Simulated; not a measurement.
HfTeSe:

```
CELL_PARAMETERS angstrom
3.88401 0.00000 0.00000
-1.94201 3.36365 0.00000
0.00000 0.00000 6.76958
ATOMIC_POSITIONS crystal
Hf 0.00000 0.00000 0.98177
Te 0.66667 0.33333 0.25072
Se 0.33333 0.66667 0.76752
```

The cell comes from a database or a generator and needn't be the stable form of this composition.

| Quantity | Value |
| --- | --- |
| Program | unnamed code |
| Task | relaxation of cell and atoms |
| Functional | PBEsol |
| Potentials or basis | built-in PAW |
| Cutoff | 420 eV (not typed: the program's choice for these potentials) |
| k mesh | 6 × 6 × 3 |
| Occupations | fermi-dirac, width 0.05 eV |
| Spin | no spin polarisation |

At the start: volume 29.48 Å³/atom.

Problem. How do energy, volume and symmetry change on relaxing?

Solution. It ends after 7 steps and the volume is 26.87 Å³/atom (-8.9 %); space group P3m1 (No. 156, to 0.05 Å).

Step by step:
```tsv
step	energy change (eV)	largest force (eV/Å)	volume (Å³)
1	0.0000	0.1122	88.44
2	-0.0155	0.3655	78.71
3	-0.0520	0.1061	82.36
4	-0.0548	0.0112	81.32
5	-0.0555	0.0201	80.60
6	-0.0555	0.0014	80.60
7	-0.0542	0.0013	80.60
```

Final structure:
```yaml
crystal:
  lattice:
    - [3.77696, 0.00000, 0.00000]
    - [-1.88848, 3.27095, 0.00000]
    - [0.00000, 0.00000, 6.52428]
  atoms:
    - { symbol: Hf, position: [0.00000, 0.00000, 0.98086] }
    - { symbol: Te, position: [0.66667, 0.33333, 0.26790] }
    - { symbol: Se, position: [0.33333, 0.66667, 0.75124] }
```

Caveat: the plane-wave basis is chosen anew once the cell has moved, so the energies of steps on either side of that aren't comparable; this functional lacks dispersion, which binds the layers, so the pressure and a relaxed spacing across them are unreliable; the PAW data sets come from PBE, with cores solved anew for the run's functional, which leaves a small shift of forces and pressure.

Run time: the PBEsol cell relaxation behind this (3 atoms in its input) took 21 s of wall time on 2 threads of Arm Neoverse V2, with a peak memory of 0.4 GiB. Command: `dft run input.yaml --threads 2 --pin off --max-ram 5632MiB --backend cpu --events-out ev --progress --plain --runs-dir out`. The host was shared, so the time is rough. The program was a development build.
